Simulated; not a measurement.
# CoMo: single point with PBE

Crystal: CoMo.

```
CELL_PARAMETERS angstrom
2.69493 0.00000 0.00000
-1.34746 2.33388 0.00000
0.00000 0.00000 4.18362
ATOMIC_POSITIONS crystal
Mo 0.33333 0.66667 0.00000
Co 0.66667 0.33333 0.50000
```

The cell comes from a database or a generator and needn't be the stable form of this composition.

| Quantity | Value |
| --- | --- |
| Program | unnamed code |
| Task | single point |
| Functional | PBE |
| Potentials or basis | built-in PAW |
| Cutoff | 420 eV (not typed: the program's choice for these potentials) |
| k mesh | 11 × 11 × 7 |
| Occupations | gaussian, width 0.019 eV |
| Spin | collinear spin, ferromagnetic start |
| Starting moments | [1.0, 2.0] μB |

The pressure is 2.1 GPa. The band gap on the k mesh is none (metal or under the smearing width) and the net moment is 0.59 μB per cell. The absolute moment is 0.77 μB per cell and the site moments are Mo -0.04; Co +0.68 μB.

Stress tensor (GPa, compression positive):
```
1.15 0.00 0.00
0.00 1.15 0.00
0.00 0.00 4.11
```

Levels at points of the mesh, in eV from the Fermi level:
Spin up:
```tsv
k point	band 14	band 15	band 16	band 17	band 18	band 19
(0.00, 0.00, 0.00)	-1.24	-1.24	-0.50	-0.50	1.39	2.85
```
Spin down:
```csv
k point,band 11,band 12,band 13,band 14,band 15,band 16,band 17,band 18,band 19,band 20
"(0.00, 0.00, 0.00)",-1.13,-1.13,-1.02,-0.76,-0.76,-0.43,-0.43,1.35,2.85,2.85
```

It took 14 s on 2 threads of Intel(R) Xeon(R) Processor @ 2.50GHz (Skylake/Cascade Lake), with other jobs on the host, peak memory 0.41 GiB.
